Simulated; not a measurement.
# CH₃ClF₂OSW: reading failed and doubtful runs

Aim: try 3 inputs for CH₃ClF₂OSW as typed, read how each ends, and find what has to change.

Method: the settings change from run to run; program: unnamed code, Gaussian basis.

### 1 The geometry

The geometry comes from an earlier relaxation with PBE0-D4 in a triple-zeta def2 set; it is a stationary point, not always the lowest conformer. W takes a core potential in def2 sets; no spin-orbit term is included.

10 atoms, charge 0, spin multiplicity 1.

Atoms are counted from 1 here; the program's logs count them from 0.

Bond lengths: C1–O2 1.396 Å, C1–H8 1.095 Å, C1–H9 1.091 Å, C1–H10 1.093 Å, O2–W3 1.831 Å, W3–F4 1.864 Å, W3–F5 1.858 Å, W3–S6 2.103 Å, W3–Cl7 2.308 Å. Angles: O2–C1–H8 108.8°, O2–C1–H9 108.8°, O2–C1–H10 110.0°, H8–C1–H9 109.8°, H8–C1–H10 109.7°, H9–C1–H10 109.7°, C1–O2–W3 148.5°, O2–W3–F4 89.4°, O2–W3–F5 152.3°, O2–W3–S6 103.8°, O2–W3–Cl7 86.2°, F4–W3–F5 84.1°, F4–W3–S6 107.9°, F4–W3–Cl7 145.2°, F5–W3–S6 103.9°, F5–W3–Cl7 83.9°, S6–W3–Cl7 106.7°.

### 2 Input 1

File in.yaml:

```yaml
crystal:
  periodic: [false, false, false]
  atoms:
    - {symbol: C, position_ang: [0.435038, -1.718897, 0.083712]}
    - {symbol: O, position_ang: [-0.278954, -0.525278, 0.347801]}
    - {symbol: W, position_ang: [-0.446860, 1.266863, -0.023107]}
    - {symbol: F, position_ang: [-2.025715, 0.915670, -1.007176]}
    - {symbol: F, position_ang: [-0.294335, 2.723603, -1.165974]}
    - {symbol: S, position_ang: [-0.954884, 2.101551, 1.793368]}
    - {symbol: Cl, position_ang: [1.898749, 1.374141, -0.108305]}
    - {symbol: H, position_ang: [1.492871, -1.484774, -0.039561]}
    - {symbol: H, position_ang: [0.281321, -2.375485, 0.908155]}
    - {symbol: H, position_ang: [0.011562, -2.156844, -0.852991]}
basis:
  gaussian: {orbitals: def2-mTZVPP, fitting: {mean_field: cc-pVTZ-jkfit}}
hamiltonian: {xc: {name: wB97X}}
```

Started as:

```bash
> dft run in.yaml --threads 4 --pin off --events-out ev --progress --plain --max-ram 11315MiB
```

Standard output:

```text
Functional definition: wB97X
  name "wB97X"
  cite "Chai & Head-Gordon, J. Chem. Phys. 128, 084106 (2008) doi:10.1063/1.2834918"
  cite "Becke, J. Chem. Phys. 107, 8554 (1997) doi:10.1063/1.475007"
  parameter omega = 0.3/bohr
  parameter cx = 0.157706
  parameter cx1 = 0.726479
  parameter cx2 = 1.04760
  parameter cx3 = -5.70635
  parameter cx4 = 13.2794
  parameter css1 = -4.33879
  parameter css2 = 18.2308
  parameter css3 = -31.7430
  parameter css4 = 17.2901
  parameter cos1 = 2.37031
  parameter cos2 = -11.3995
  parameter cos3 = 6.58405
  parameter cos4 = -3.78132
  # The coefficients of nought are those of the uniform gas.
  exchange = spin_sum(e_x_unif_sr(omega)*poly(b97_u_x, 1 - cx, cx1, cx2, cx3, cx4)) + cx*exact_x_sr(omega)
      + exact_x_lr(omega)
  correlation = spin_sum(e_c_pw_same_spin*poly(b97_u_same, 1, css1, css2, css3, css4))
      + integral(e_c_pw_opposite_spin*poly(b97_u_opposite, 1, cos1, cos2, cos3, cos4))
Error: <dir> the basis set cc-pVTZ-JKFIT has no functions for W
```

It took 0.15 s on 4 threads of Intel Xeon Platinum 8259CL at 2.50GHz, shared host.

**Diagnosis.** Refused before any calculation. The fitting set named has no entry for an element of this molecule. Cure: leave the fitting key out, or name a set that covers all elements and suits the basis. Its coordinates are also moved off the relaxed structure.

### 3 Input 2

File in.yaml:

```yaml
crystal:
  periodic: [false, false, false]
  atoms:
    - {symbol: C, position_ang: [0.414607, -1.726091, 0.084868]}
    - {symbol: O, position_ang: [-0.253546, -0.524299, 0.324933]}
    - {symbol: W, position_ang: [-0.431399, 1.262246, -0.034623]}
    - {symbol: F, position_ang: [-1.979260, 0.892559, -1.005338]}
    - {symbol: F, position_ang: [-0.303886, 2.733362, -1.162442]}
    - {symbol: S, position_ang: [-1.008711, 2.090538, 1.810666]}
    - {symbol: Cl, position_ang: [1.875188, 1.324190, -0.094741]}
    - {symbol: H, position_ang: [1.480323, -1.515839, -0.054279]}
    - {symbol: H, position_ang: [0.276518, -2.383149, 0.945409]}
    - {symbol: H, position_ang: [0.013264, -2.204818, -0.811554]}
basis:
  gaussian: {orbitals: def2-TZVP}
hamiltonian: {xc: {name: HF}}
correlation: {method: mp2, frozen_orbitals: {C: 9}}
output: {forces: true}
```

Launched as before.

Standard output:

```text
Functional definition: HF
  name "HF"
  cite "Fock, Z. Phys. 61, 126 (1930) doi:10.1007/BF01340294"
  parent pbe
  exchange = exact_x
  correlation = 0
Error: "frozen_orbitals" has no count for O
```

It took 0.1 s on 4 threads of Intel Xeon Platinum 8259CL at 2.50GHz, shared host.

**Diagnosis.** The program refused the input. Frozen orbitals are typed for one element alone, and the program wants a count for each. Fix: leave frozen_orbitals out, or give every element a count that its core really has.

### 4 Input 3

File in.yaml:

```yaml
crystal:
  periodic: [false, false, false]
  atoms:
    - {symbol: C, position_ang: [0.414607, -1.726091, 0.084868]}
    - {symbol: O, position_ang: [-0.253546, -0.524299, 0.324933]}
    - {symbol: W, position_ang: [-0.431399, 1.262246, -0.034623]}
    - {symbol: F, position_ang: [-1.979260, 0.892559, -1.005338]}
    - {symbol: F, position_ang: [-0.303886, 2.733362, -1.162442]}
    - {symbol: S, position_ang: [-1.008711, 2.090538, 1.810666]}
    - {symbol: Cl, position_ang: [1.875188, 1.324190, -0.094741]}
    - {symbol: H, position_ang: [1.480323, -1.515839, -0.054279]}
    - {symbol: H, position_ang: [0.276518, -2.383149, 0.945409]}
    - {symbol: H, position_ang: [0.013264, -2.204818, -0.811554]}
basis:
  gaussian: {orbitals: x2c-TZVPPall, nuclear_model: gaussian}
hamiltonian: {xc: {name: PBE0}, dispersion: d2}
output: {forces: true}
```

Launched as before.

Standard output:

```text
Error: YAML parse error: error: line 16 column 45: hamiltonian.dispersion: `d2` is not `none`, `rvv10`, `d3bj`, `d3bjatm`, `d4` or a map `{method: …, s8: …, a1: …, a2_bohr: …}` (numbers without units, a2 in bohr) or `{method: …, functional: …}`
  --> <input>:16:45
   |
14 | basis:
15 |   gaussian: {orbitals: x2c-TZVPPall, nuclear_model: gaussian}
16 | hamiltonian: {xc: {name: PBE0}, dispersion: d2}
   |                                             ^ hamiltonian.dispersion: `d2` is not `none`, `rvv10`, `d3bj`, `d3bjatm`, `d4` or a map `{method: …, s8: …, a1: …, a2_bohr: …}` (numbers without units, a2 in bohr) or `{method: …, functional: …}`
17 | output: {forces: true}
   |
```

It took 0.05 s on 4 threads of Intel Xeon Platinum 8259CL at 2.50GHz, shared host.

**Diagnosis.** The program refused the input. d2 isn't among the dispersion terms that the program offers. To mend it, name d3bj, d3bjatm, d4 or rvv10, or leave the key out.

### 5 Summary

```tsv
input	level	ended	cause	time
1	wB97X/def2-mTZVPP	refused	the fitting set named has no entry for an element of this molecule	0.15 s
2	MP2/def2-TZVP	refused	frozen orbitals are typed for one element alone, and the program wants a count for each	0.1 s
3	PBE0/x2c-TZVPPall	refused	d2 isn't among the dispersion terms that the program offers	0.05 s
```

In words: 3 refused. A refusal costs next to no computing time.
